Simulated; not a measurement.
# Ni on Sn (110)

Aim: for Sn, find where and how strongly Ni adsorbs.

Computed with an electronic-structure code (DFT PBEsol, scalar-relativistic, plane waves, PAW, unless a step's input says otherwise).

1 further run of the same task is left out (set aside as unsound or not needed).

**1. The system as given**

The structure is orthorhombic, space group Cmm2 (No. 35). Conventional cell: a = 4.574 Å, b = 5.068 Å, c = 23.862 Å, α = 90.00°, β = 90.00°, γ = 90.00°. Around Sn (site symmetry mm2) lie 8 Sn at 3.23 to 3.41 Å. Sn (site symmetry mm2) is surrounded by 12 Sn at 3.23 to 3.51 Å. Sn (site symmetry mm2) has 12 Sn at 3.14 to 3.51 Å as nearest neighbours. Around Sn (site symmetry mm2) lie 8 Sn at 3.14 to 3.41 Å.

As a file:

```xyz
4
Lattice="3.4135 0.0000 0.0000 0.3483 3.3957 0.0000 0.0000 0.0000 23.8617" Properties=species:S:1:pos:R:3 pbc="T T T"
Sn    1.8809    1.6978    8.5000
Sn    0.0000    0.0000   10.7872
Sn    1.8809    1.6978   13.2194
Sn    0.0000    0.0000   15.3723
```

Planes are indexed in the bulk's conventional cell (I4/mmm (No. 139)), a = 3.235 Å, b = 3.235 Å, c = 5.068 Å, α = 90.00°, β = 90.00°, γ = 90.00°.

This (110) slab, 6.9 Å thick as cut, with 17 Å of vacuum; its outer planes are Sn (top) and Sn (bottom), was relaxed beforehand with its lower half held: -23798.3574 eV, work function 4.20 eV (top face), 4.15 eV (bottom face).

**2. Start: Ni, top (Sn)**

With the adsorbate the run is spin-polarised.

File input.yaml:

```yaml
crystal:
  lattice:
    - [3.4135078676, 0.0, 0.0]
    - [0.3483379192, 3.3956879504, 0.0]
    - [0.0, 0.0, 25.861735772]
  atoms:
    - { symbol: Sn, position: [0.5, 0.5, 0.3286709011] }
    - { symbol: Sn, position: [0.0, 0.0, 0.4171121904] }
    - { symbol: Sn, position: [0.5, 0.5, 0.5111548528] }
    - { symbol: Sn, position: [0.0, 0.0, 0.5944038012] }
    - { symbol: Ni, position: [0.0, 0.0, 0.6964851164], spin: 2.0 }
basis:
  ecutwfc: 420
kpoints:
  mp_grid: { grid: [9, 9, 1] }
hamiltonian:
  xc: pbesol
scf:
  occupations: { method: gaussian, width: 0.1 }
output:
  forces: true
  eigenvalues: true
  populations: true
  write_density: true
  write_potential: true
  elf: true
  volumetric_format: npy
magnetization:
  spin_polarized: true
relax:
  adjacent_minimum: "off"
  f_tol: 0.03
  max_steps: 70
  constraints: [{ sites: [0, 1] }]
efield:
  axis: 3
  dipole_correction: true
  ramp_width: 0.04
```

Started as:

```
dft run input.yaml --threads 1 --pin off --max-ram 2560MiB --backend cpu --events-out ev --progress --plain --runs-dir out
```

The program printed:

```text
Warning: RAYON_NUM_THREADS=1 ignored (pool sized by the plan → 1); use --threads N
Engine: dft, x86_64-unknown-linux-gnu
Pseudopotentials: kind: paw
Pseudopotential: Sn, paw, valence charge 14, recommended cutoff 420 eV (normal), Sn.paw
Pseudopotential: Ni, paw, valence charge 18, recommended cutoff 420 eV (normal), Ni.paw
Functional definition: PBEsol
  exchange = pbesol_x
  correlation = pbesol_c
Crystal: 5 atoms, lattice volume = 299.769 Å³
Basis set: ecut = 420 eV, 5917 PW (Γ), exchange–correlation on 48×48×360 points (8 copies of the dense FFT grid, shifted against one another)
Bands: 46, of which v1, the nominal top of the filled ones, is band 37 counted from 1 (36 counted from 0)
Symmetry: 4 space group operations
k-points: 25 of 81
Non-local potential: Sn, projectors of the file, l = 0: 2, l = 1: 2, l = 2: 2, l = 3: 2
Non-local potential: Ni, projectors of the file, l = 0: 3, l = 1: 2, l = 2: 3, l = 3: 1
PAW form: soft (Blöchl's): semilocal exchange-correlation on the pseudo side does not see the compensation charge
PAW frozen core: Sn, regenerated for the run's functional, and the local potential with it (the file was generated under x = pbe(κ = 0.804, μ = 0.2195149727645171), c = pbe(β = 0.06672455060314922))
PAW frozen core: Ni, regenerated for the run's functional, and the local potential with it (the file was generated under x = pbe(κ = 0.804, μ = 0.2195149727645171), c = pbe(β = 0.06672455060314922))
PAW one-centre angular grid: Sn, 590 points (default); XC on 64 Gauss nodes
PAW one-centre angular grid: Ni, 590 points (default); XC on 64 Gauss nodes
Initial density: superposition of atomic densities (neutral atoms: chi_scale 0, normalization atom)
Starting moments: Σ|m| = 2 μB on 1 of 5 sites
Initial wavefunctions: pseudopotential atomic-orbital guess
Functional: x = pbesol(κ = 0.804, μ = 0.12345679012345678), c = pbesol(β = 0.046)
SCF iter   1: F=—  HF=-29598.817014 eV  |F-HF|=—  |Δ(HF+E_count)|=         —  Δρ=3.20e-2 (↑6.06e-3 ↓3.20e-2)  dr2=4.08e0  dr2_m=8.27e-1  M=1.310 μB ∫|m|=1.420 μB  β_m=0.87  ethr=3.10e-3  p=0.000 e·Å  D=3.33e-6 V/Å  ΔV_dip=-0.00 eV  dr2_dipole=9.00e-1  V_vac-E_F(+/−)=5.33/5.33 eV  ⟨swp⟩=9.1  Hψ=10080  notcnv=0
Mixer restart at iter 1: flushing history
efield: sawtooth ramp at fractional position 0.9926 (placed from the atoms, in the widest stretch of the axis that holds none; the zero of the levels goes with the place), width 0.0400; the density the first Hamiltonian is built on has a dipole p = 0.000 e·Å; the dipole correction subtracts the counter field D = 3.33e-6 V/Å, which shifts the + side's vacuum level by -0.00 eV against the − side's; the planar-averaged density in the ramp window peaks in size at 4.6e-6 e/Å³
preconditioner: auto → LDOS  [metal: Δε(μ)=0.002 eV  Ē_g=16.646 eV  σ=0.100 eV  W_gap=0.01  n_scr=52 (ndim 8)  ℏωp=17.4 eV  f_vac=0.493  D(μ)=8.55/eV (n_scr^D=62)]
spin=Collinear: LDOS preconditioning applied to the charge; magnetization (m = ρ↑ − ρ↓) channel mixes plain (no charge-response kernel on spin).
SCF iter   2: F=—  HF=-29599.146107 eV  |F-HF|=—  |Δ(HF+E_count)|=   3.29e-1  Δρ=1.16e-2 (↑5.93e-3 ↓1.16e-2)  dr2=1.98e0  dr2_m=2.63e-2  M=1.283 μB ∫|m|=1.430 μB  β_m=0.39  ethr=3.10e-3  p=0.002 e·Å  D=1.22e-3 V/Å  ΔV_dip=-0.03 eV  dr2_dipole=6.67e-1  V_vac-E_F(+/−)=5.03/5.06 eV  ⟨swp⟩=2.0  Hψ=3425  notcnv=0  defer=125
density mixer auto → msr1: a metal under ldos (density of states about μ 1.22 of a free-electron gas's, 52 screened modes)
SCF iter   3: F=—  HF=-29599.733625 eV  |F-HF|=—  |Δ(HF+E_count)|=   5.88e-1  Δρ=6.16e-3 (↑6.16e-3 ↓1.80e-3)  dr2=3.91e-1  dr2_m=2.08e-2  M=1.175 μB ∫|m|=1.340 μB  β_m=0.69  ethr=2.67e-3  p=-0.006 e·Å  D=-3.63e-3 V/Å  ΔV_dip=0.09 eV  dr2_dipole=1.55e-1  V_vac-E_F(+/−)=4.69/4.60 eV  ⟨swp⟩=2.1  Hψ=3169  notcnv=0  defer=130
SCF iter   4: F=—  HF=-29600.301436 eV  |F-HF|=—  |Δ(HF+E_count)|=   5.68e-1  Δρ=2.96e-3 (↑2.96e-3 ↓2.89e-3)  dr2=1.32e-2  dr2_m=2.20e-2  M=0.875 μB ∫|m|=1.082 μB  β_m=0.84  ethr=5.29e-4  p=-0.018 e·Å  D=-1.06e-2 V/Å  ΔV_dip=0.27 eV  dr2_dipole=5.75e-3  V_vac-E_F(+/−)=4.39/4.12 eV  ⟨swp⟩=2.1  Hψ=4141  notcnv=0  defer=141
SCF iter   5: F=—  HF=-29600.367771 eV  |F-HF|=—  |Δ(HF+E_count)|=         —  Δρ=1.07e-2 (↑3.38e-3 ↓1.07e-2)  dr2=1.40e-1  dr2_m=1.34e-1  M=0.566 μB ∫|m|=0.828 μB  β_m=0.84  ethr=1.78e-5  p=-0.012 e·Å  D=-7.44e-3 V/Å  ΔV_dip=0.19 eV  dr2_dipole=1.01e-2  V_vac-E_F(+/−)=4.29/4.09 eV  ⟨swp⟩=2.0  Hψ=4710  notcnv=0  defer=141
SCF iter   6: F=—  HF=-29600.380545 eV  |F-HF|=—  |Δ(HF+E_count)|=   1.28e-2  Δρ=3.50e-3 (↑1.47e-3 ↓3.50e-3)  dr2=3.93e-2  dr2_m=4.26e-3  M=0.412 μB ∫|m|=0.696 μB  β_m=0.79  ethr=1.78e-5  p=-0.007 e·Å  D=-4.39e-3 V/Å  ΔV_dip=0.11 eV  dr2_dipole=3.16e-6  V_vac-E_F(+/−)=4.10/3.99 eV  ⟨swp⟩=2.5  Hψ=4527  notcnv=0  defer=141
SCF iter   7: F=—  HF=-29600.367254 eV  |F-HF|=—  |Δ(HF+E_count)|=   1.33e-2  Δρ=2.85e-3 (↑7.90e-4 ↓2.85e-3)  dr2=2.46e-2  dr2_m=4.02e-3  M=0.418 μB ∫|m|=0.693 μB  β_m=0.89  ethr=1.78e-5  p=-0.003 e·Å  D=-1.97e-3 V/Å  ΔV_dip=0.05 eV  dr2_dipole=3.81e-5  V_vac-E_F(+/−)=4.08/4.03 eV  ⟨swp⟩=2.1  Hψ=4843  notcnv=0  defer=141
SCF iter   8: F=—  HF=-29600.371889 eV  |F-HF|=—  |Δ(HF+E_count)|=   4.64e-3  Δρ=1.21e-3 (↑2.11e-4 ↓1.21e-3)  dr2=3.55e-3  dr2_m=1.08e-3  M=0.440 μB ∫|m|=0.695 μB  β_m=0.95  ethr=1.78e-5  p=-0.007 e·Å  D=-4.29e-3 V/Å  ΔV_dip=0.11 eV  dr2_dipole=3.32e-4  V_vac-E_F(+/−)=4.17/4.06 eV  ⟨swp⟩=2.0  Hψ=2712  notcnv=0  defer=140
SCF iter   9: F=—  HF=-29600.372529 eV  |F-HF|=—  |Δ(HF+E_count)|=   6.40e-4  Δρ=1.87e-4 (↑6.73e-5 ↓1.87e-4)  dr2=3.27e-4  dr2_m=2.36e-5  M=0.445 μB ∫|m|=0.697 μB  β_m=0.96  ethr=4.79e-6  p=-0.007 e·Å  D=-4.25e-3 V/Å  ΔV_dip=0.11 eV  dr2_dipole=1.39e-4  V_vac-E_F(+/−)=4.19/4.08 eV  ⟨swp⟩=2.1  Hψ=2902  notcnv=0  defer=139
SCF iter  10: F=—  HF=-29600.372548 eV  |F-HF|=—  |Δ(HF+E_count)|=   1.82e-5  Δρ=1.63e-4 (↑1.15e-4 ↓1.63e-4)  dr2=1.94e-4  dr2_m=1.33e-5  M=0.445 μB ∫|m|=0.696 μB  β_m=0.98  ethr=4.42e-7  p=-0.007 e·Å  D=-4.51e-3 V/Å  ΔV_dip=0.12 eV  dr2_dipole=5.74e-5  V_vac-E_F(+/−)=4.20/4.08 eV  ⟨swp⟩=2.0  Hψ=2672  notcnv=0  defer=139
SCF iter  11: F=—  HF=-29600.372578 eV  |F-HF|=—  |Δ(HF+E_count)|=   2.99e-5  Δρ=1.70e-4 (↑5.01e-5 ↓1.70e-4)  dr2=1.02e-4  dr2_m=2.71e-5  M=0.448 μB ∫|m|=0.699 μB  β_m=0.94  ethr=2.62e-7  p=-0.008 e·Å  D=-4.53e-3 V/Å  ΔV_dip=0.12 eV  dr2_dipole=2.23e-5  V_vac-E_F(+/−)=4.20/4.08 eV  ⟨swp⟩=2.1  Hψ=3479  notcnv=0  defer=139
SCF iter  12: F=—  HF=-29600.372580 eV  |F-HF|=—  |Δ(HF+E_count)|=   2.32e-6  Δρ=1.05e-4 (↑3.97e-5 ↓1.05e-4)  dr2=4.82e-5  dr2_m=4.85e-6  M=0.448 μB ∫|m|=0.701 μB  β_m=0.77  ethr=1.38e-7  p=-0.008 e·Å  D=-4.54e-3 V/Å  ΔV_dip=0.12 eV  dr2_dipole=6.47e-6  V_vac-E_F(+/−)=4.20/4.08 eV  ⟨swp⟩=2.2  Hψ=3435  notcnv=0  defer=139
SCF iter  13: F=—  HF=-29600.372586 eV  |F-HF|=—  |Δ(HF+E_count)|=   6.31e-6  Δρ=4.50e-5 (↑3.09e-5 ↓4.50e-5)  dr2=1.54e-5  dr2_m=6.38e-7  M=0.447 μB ∫|m|=0.701 μB  β_m=0.72  ethr=6.51e-8  p=-0.008 e·Å  D=-4.57e-3 V/Å  ΔV_dip=0.12 eV  dr2_dipole=2.89e-6  V_vac-E_F(+/−)=4.20/4.08 eV  ⟨swp⟩=2.1  Hψ=3558  notcnv=0  defer=139
SCF iter  14: F=—  HF=-29600.372587 eV  |F-HF|=—  |Δ(HF+E_count)|=   1.01e-6  Δρ=2.48e-5 (↑8.74e-6 ↓2.48e-5)  dr2=1.59e-6  dr2_m=5.82e-7  M=0.446 μB ∫|m|=0.701 μB  β_m=0.72  ethr=2.08e-8  p=-0.008 e·Å  D=-4.54e-3 V/Å  ΔV_dip=0.12 eV  dr2_dipole=2.22e-7  V_vac-E_F(+/−)=4.20/4.08 eV  ⟨swp⟩=2.9  Hψ=4240  notcnv=0  defer=139
SCF iter  15: F=—  HF=-29600.372588 eV  |F-HF|=—  |Δ(HF+E_count)|=   1.22e-6  Δρ=3.45e-5 (↑3.02e-6 ↓3.45e-5)  dr2=8.13e-6  dr2_m=7.95e-7  M=0.447 μB ∫|m|=0.701 μB  β_m=0.63  ethr=2.16e-9  p=-0.008 e·Å  D=-4.54e-3 V/Å  ΔV_dip=0.12 eV  dr2_dipole=2.51e-6  V_vac-E_F(+/−)=4.20/4.08 eV  ⟨swp⟩=17.1  Hψ=19937  notcnv=0
SCF iter  16: F=—  HF=-29600.372588 eV  |F-HF|=—  |Δ(HF+E_count)|=   2.69e-8  Δρ=3.06e-5 (↑2.51e-6 ↓3.06e-5)  dr2=7.23e-6  dr2_m=5.70e-7  M=0.447 μB ∫|m|=0.701 μB  β_m=0.82  ethr=2.16e-9  p=-0.008 e·Å  D=-4.55e-3 V/Å  ΔV_dip=0.12 eV  dr2_dipole=2.53e-6  V_vac-E_F(+/−)=4.20/4.08 eV  ⟨swp⟩=11.2  Hψ=15565  notcnv=0
SCF iter  17: F=-29600.372588 eV  HF=-29600.372588 eV  |F-HF|=2.74e-7  |Δ(HF+E_count)|=   5.40e-8  Δρ=5.99e-6 (↑8.24e-7 ↓5.99e-6)  dr2=2.20e-7  dr2_m=3.00e-8  M=0.446 μB ∫|m|=0.701 μB  ethr=2.16e-9  p=-0.008 e·Å  D=-4.55e-3 V/Å  ΔV_dip=0.12 eV  dr2_dipole=7.16e-8  V_vac-E_F(+/−)=4.20/4.08 eV  ⟨swp⟩=10.2  Hψ=13535  notcnv=0
SCF 1 converged in 17 iterations: F = -29600.372588 eV  dr2 = 2.20e-7
relax step   1: F+E_penalty+E_count = -29600.37258806 eV  Δ(F+E_penalty+E_count) = +0.000e0 eV  max|allowed force component| = 1.214e0 eV/Å  Δτ_max = 0.0000 Å  (17 SCF iters, dr2 threshold 2.25e-5 eV, accepted)
[... 18 lines left out ...]
relax step   2: F+E_penalty+E_count = -29600.54719239 eV  Δ(F+E_penalty+E_count) = -1.746e-1 eV  max|allowed force component| = 6.777e-1 eV/Å  Δτ_max = 0.1332 Å  (9 SCF iters, dr2 threshold 9.21e-5 eV, accepted)
[... 21 lines left out ...]
relax step   3: F+E_penalty+E_count = -29600.51931915 eV  Δ(F+E_penalty+E_count) = +2.787e-2 eV  max|allowed force component| = 1.306e0 eV/Å  Δτ_max = 0.1940 Å  (13 SCF iters, dr2 threshold 2.87e-5 eV, rejected (line search))
[... 45 lines left out ...]
relax step   4: F+E_penalty+E_count = -29600.58660306 eV  Δ(F+E_penalty+E_count) = -3.941e-2 eV  max|allowed force component| = 3.828e-2 eV/Å  Δτ_max = 0.0926 Å  (31 SCF iters, accepted)
[... 20 lines left out ...]
relax step   5: F+E_penalty+E_count = -29600.58709605 eV  Δ(F+E_penalty+E_count) = -4.930e-4 eV  max|allowed force component| = 1.035e-2 eV/Å  Δτ_max = 0.0323 Å  (13 SCF iters, accepted)
WARN: The output density's exchange-correlation potential varies sharply where the density is thin. Do not read a vacuum level from v_tot or v_xc, or from such a field of the output density. On a cell that repeats whose density bears no net charge and no dipole along the vacuum's axis use v_es (v_loc + v_h of the components); under efield.dipole_correction with no amplitude use v_es + v_field, which holds any external_charges[].barrier, or the levels of the report's work_function block, which leave it out; under a non-zero efield.amplitude the vacuum is tilted and has no level; on a cell that repeats and bears such a dipole with no correction it is tilted too, and efield.dipole_correction with no amplitude gives each side of its ramp a level where efield: is served; in a cell that repeats whose density bears a net charge (total_charge, or a fill off its count) it is curved and has none; of a slab under crystal.periodic whose density bears no net charge use v_es, which has a level on each side, short of where the two are joined; of another it falls or rises all the way out and has none; of a slab beside external_charges read slab_vacuum_level instead, which it has where they leave it neutral. The grid or the basis barely resolves most such structure, and the values can differ between equally converged runs; as a rule a tighter scf.convergence.dr2_threshold does not remove it. Where the density itself ripples (under the LDA too) a higher basis.ecutwfc lessens it. The files hold the spikes' plane waves up to the density's cutoff. Files: v_tot_of_output_density and the like, and their columns of v_z.tsv (output.write_potential); v_xc_of_output_density and the like, and their columns of v_comp_z.tsv (output.write_potential_components). Measured: with its Gaussian average of σ = 0.25 Å subtracted twice, the exchange-correlation potential is over 0.1 eV at 44 of the grid points where the equally averaged density (valence and model cores) is under 1e-3 e/Å³, and 0.205 eV at the most among them, at an averaged density of 4.3e-9 e/Å³. The input density's (outcome.potential() and, of a run that writes arrays, v_tot and v_xc) is over 0.1 eV, so measured, at 11 points of its own thin density, 0.116 eV at the most. See output.write_potential in the manual, Limitations
SCF converged after 13 iterations
Magnetization: -0.1670 μB (36.9165 up, 37.0835 down)
Absolute magnetization: 0.2895 μB (∫|ρ↑−ρ↓|, with the PAW one-centre terms)
Spin contamination: 0.0326 ħ² per cell (⟨S²⟩ above its minimum at these occupations)
Per-site moments (μB) at R_I (Å): [(-0.0017442655356089607, 1.3342944705359356), (0.0029381817138929623, 1.3342944705359356), (0.002524141433216492, 1.3061376523869828), (0.005661451912770732, 0.9711190356793263), (-0.21413417485741867, 0.9711190356793263)]
Free energy (F): -29600.587096 eV
Harris-Foulkes:  -29600.587096 eV  (|F-HF|=6.77e-10)
Internal energy: -29600.563315 eV  (E = F + TS)
E sigma→0 (E₀):  -29600.575205 eV
Entropy (-TS):   -0.023781 eV (-4.756 meV/atom)
Fermi energy:    2.147782 eV
Dipole field:    D = 0.002014 V/Å  (p = 0.003336 e·Å, saw-weighted, corrected)
Work function:   Φ+ = 3.9838 eV   Φ− = 4.0359 eV
Levels:          The Fermi level and band energies are counted from a zero that moves with the ramp; work functions are not
--- Per-component energies (eV) ---
  E_band       = -1357.577487
  E_kinetic    = 1027.245823
  E_local      = -64096.239273  (includes V_loc(G=0)·N_el)
  E_nonlocal   = 529.022455
  E_hartree    = 31814.512508
  E_xc         = -1596.827004
  E_vxc        = -489.988321  (∫ρ·V_xc dr)
  E_paw        = -17862.326079  (= ΣΔE_a)
  E_vpaw       = -1956.625368  (= ΣTr[D̂ρ^β])
  E_aug_tail   = 0.000492  (compensation charges beyond the density's cutoff)
  E_efield     = 0.000003  (sawtooth field / dipole correction)
  E_vefield    = -0.018588  (∫n·V_field dr)
  E_ewald      = 20582.711111
  E_core_change = 1.336648  (= ΣΔE_core)
  E_smearing   = -0.023781  (= −TS)
  E_closure    = -0.000000  (closes the sum)
  Σ components = -29600.587096   (vs F -29600.587096, Δ=0.00e0)
--- Forces (eV/Å), atoms counted from 1 ---
  atom   1  Sn    -0.00000000     0.00000000     0.29498179
  atom   2  Sn    -0.00000000     0.00000000    -0.28954256
  atom   3  Sn     0.00000000    -0.00000000    -0.01034799
  atom   4  Sn    -0.00000000     0.00000000     0.00589041
  atom   5  Ni    -0.00000000     0.00000000    -0.00097006
  max |Σ_I F_I| component: 1.16e-5 eV/Å
--- Band table (eV; the first three rows and the last of 50) ---
  k-point 0 ↑: bands = ["-99.3925", "-60.2351", "-59.8769", "-59.8499", "-19.5101", "-19.4445", "-19.4344", "-19.4225", "-19.3839", "-19.3776", "-19.3679", "-19.3678", "-19.3460", "-19.3119", "-19.3116", "-19.2731", "-19.2677", "-19.2444", "-19.2353", "-19.2074", "-19.1849", "-19.1346", "-19.0991", "-19.0809", "-8.8055", "-7.8906", "-5.9865", "-4.0638", "-1.1235", "0.4894", "1.3716", "1.5154", "1.5555", "1.5738", "2.0697", "2.7674", "3.9548", "4.6432", "4.9130", "4.9991", "5.6035", "5.8938", "6.4605", "6.8256", "7.0558", "7.4440"]
[... 3 lines left out ...]
--- Relaxed structure (5 steps of the walk, 4 accepted, 0 SCFs on fresh bases) ---
  F+E_penalty+E_count = -29600.58709605 eV   max|allowed force component| = 1.035e-2 eV/Å
  atoms:
    - { symbol: Sn, position: [0.5, 0.5000000000000001, 0.3286709011] }
    - { symbol: Sn, position: [0.0, 0.0, 0.4171121904000001] }
    - { symbol: Sn, position: [0.5, 0.5000000000000001, 0.5108456838119977] }
    - { symbol: Sn, position: [2.1157816450227195e-35, 1.2978160557713414e-47, 0.5955131965183613] }
    - { symbol: Ni, position: [7.052605483409065e-36, 4.3260535192378045e-48, 0.6865445173097559] }
--- Löwdin populations: 5 sites ---
  site symbol       q [e]    m [muB]
     0     Sn     13.9606    -0.0039
     1     Sn     13.9673     0.0046
     2     Sn     13.9446     0.0040
     3     Sn     14.0155     0.0236
     4     Ni     17.8224    -0.2047
  spilling = 0.003912 (of n_electrons = 74.000000)
```

Run time: 24 min. Hardware: 1 thread of Intel Xeon at 2.50GHz (Skylake/Cascade Lake), shared host; peak memory 0.87 GiB.

The steps of the relaxation:

```csv
step,energy from step 1 (eV/cell),largest force component (eV/Å)
1,0.0000,1.2137
2,-0.1746,0.6777
3,-0.1467,1.3058
4,-0.2140,0.0383
5,-0.2145,0.0103
```

Step 1 is the start. Step 3 was tried and not accepted.

A dipole layer in the vacuum cancels the field that periodic copies would set up if the slab's two faces differ.

Atoms 1, 2 (counted from 1; the input counts from 0) are held at their places.

From the log: work function 3.98 eV (top face), 4.04 eV (bottom face).

Plane-averaged electrostatic potential energy of an electron across the slab, counted from the Fermi level:

(z (Å), V (eV)): (2.59, 4.04), (2.87, 4.04), (3.45, 4.04), (3.74, 4.04), (4.31, 4.03), (4.60, 4.03), (5.17, 4.03), (5.46, 4.01), (6.03, 3.95), (6.32, 3.85), (6.90, 3.23), (7.18, 2.38), (7.76, -2.38), (8.05, -3.23), (8.62, -1.76), (8.91, -3.36), (9.48, -1.34), (9.77, -1.12), (10.34, -3.49), (10.63, -1.96), (11.21, -3.37), (11.49, -3.13), (12.07, -0.09), (12.36, -1.98), (12.93, -2.73), (13.22, -1.73), (13.79, -3.94), (14.08, -2.49), (14.65, -3.27), (14.94, -3.65), (15.52, -1.74), (15.80, -3.00), (16.38, 0.55), (16.67, 2.32), (17.24, -2.06), (17.53, -5.89), (18.10, -4.89), (18.39, -0.87), (18.97, 3.05), (19.25, 3.52), (19.83, 3.87), (20.11, 3.92), (20.69, 3.97), (20.98, 3.98), (21.55, 3.98), (21.84, 3.98), (22.41, 3.98), (22.70, 3.98), (23.28, 3.98), (23.56, 3.98)

By site:

| atom | moment in the atom's sphere (μB) | Löwdin electrons |
| --- | --- | --- |
| Sn1 | 0.00 | 13.96 |
| Sn2 | 0.00 | 13.97 |
| Sn3 | 0.00 | 13.94 |
| Sn4 | 0.01 | 14.02 |
| Ni5 | -0.21 | 17.82 |

The Löwdin counts miss 0.29 of the 74 electrons, which the atomic orbitals do not span, so they are no charges.

Axes a, b and c in the maps are those of this run's conventional cell (a, b, c = 4.574, 5.068, 25.862 Å).

Density in a lattice plane of the grid's cell (edges 4.57 and 25.86 Å, at 0.000 of the third edge), which holds Sn and Ni.

Ten even steps from '0' (0.00 e/Å³) to '9' (21.73 e/Å³):
```
000000
000000
000000
000000
000000
900000
000000
600000
000000
000500
000000
300000
000100
000000
000000
000000
000000
000000
000000
000000
```
Columns run along the first of these edges and rows up along the second, over one cell in 6 and 20 even steps from the bottom left corner. Atoms in the plane (fractional): Sn at (0.50, 0.33), Sn at (0.00, 0.42), Sn at (0.50, 0.51), Sn at (0.00, 0.60), Ni at (0.00, 0.69).

ELF in the same plane.

Ten even steps from ' ' (0.00) to '@' (0.52):
```
            
            
            
            
  ....  ....
@@==::..::==
++**--  --**
  ++++..++++
####******##
..++**  **++
****++++++**
..****==****
==++**::**++
..**##++##**
  ..**@@**..
            
            
            
            
            
```
Columns run along the first of these edges and rows up along the second, over one cell in 6 and 20 even steps from the bottom left corner. Atoms in the plane (fractional): Sn at (0.50, 0.33), Sn at (0.00, 0.42), Sn at (0.50, 0.51), Sn at (0.00, 0.60), Ni at (0.00, 0.69).

Both are smooth fields of the valence electrons: close to the nuclei they are not physical.

Spin density (up less down) in a lattice plane of the grid's cell (edges 4.57 and 25.86 Å, at 0.000 of the third edge), which holds Sn and Ni.

Values in e/Å³, 12 rows by 6 columns:
```
 0.00  0.00  0.00  0.00  0.00  0.00
 0.00  0.00  0.00  0.00  0.00  0.00
 0.00  0.00  0.00  0.00  0.00  0.00
-0.10  0.00  0.00  0.00  0.00  0.00
 0.00  0.00  0.00  0.00  0.00  0.00
 0.00  0.00  0.00  0.00  0.00  0.00
 0.00  0.00  0.00  0.00  0.00  0.00
 0.00  0.00  0.00  0.00  0.00  0.00
 0.00  0.00  0.00  0.00  0.00  0.00
 0.00  0.00  0.00  0.00  0.00  0.00
 0.00  0.00  0.00  0.00  0.00  0.00
 0.00  0.00  0.00  0.00  0.00  0.00
```
Columns run along the first of these edges and rows up along the second, over one cell in 6 and 12 even steps from the bottom left corner. Atoms in the plane (fractional): Sn at (0.50, 0.33), Sn at (0.00, 0.42), Sn at (0.50, 0.51), Sn at (0.00, 0.60), Ni at (0.00, 0.69).

Maxima of ELF outside the ion cores: 0.65 beside Sn, off the lines to its neighbours, 1.6 Å from Sn.

(Part 1 of 3 ends here.)
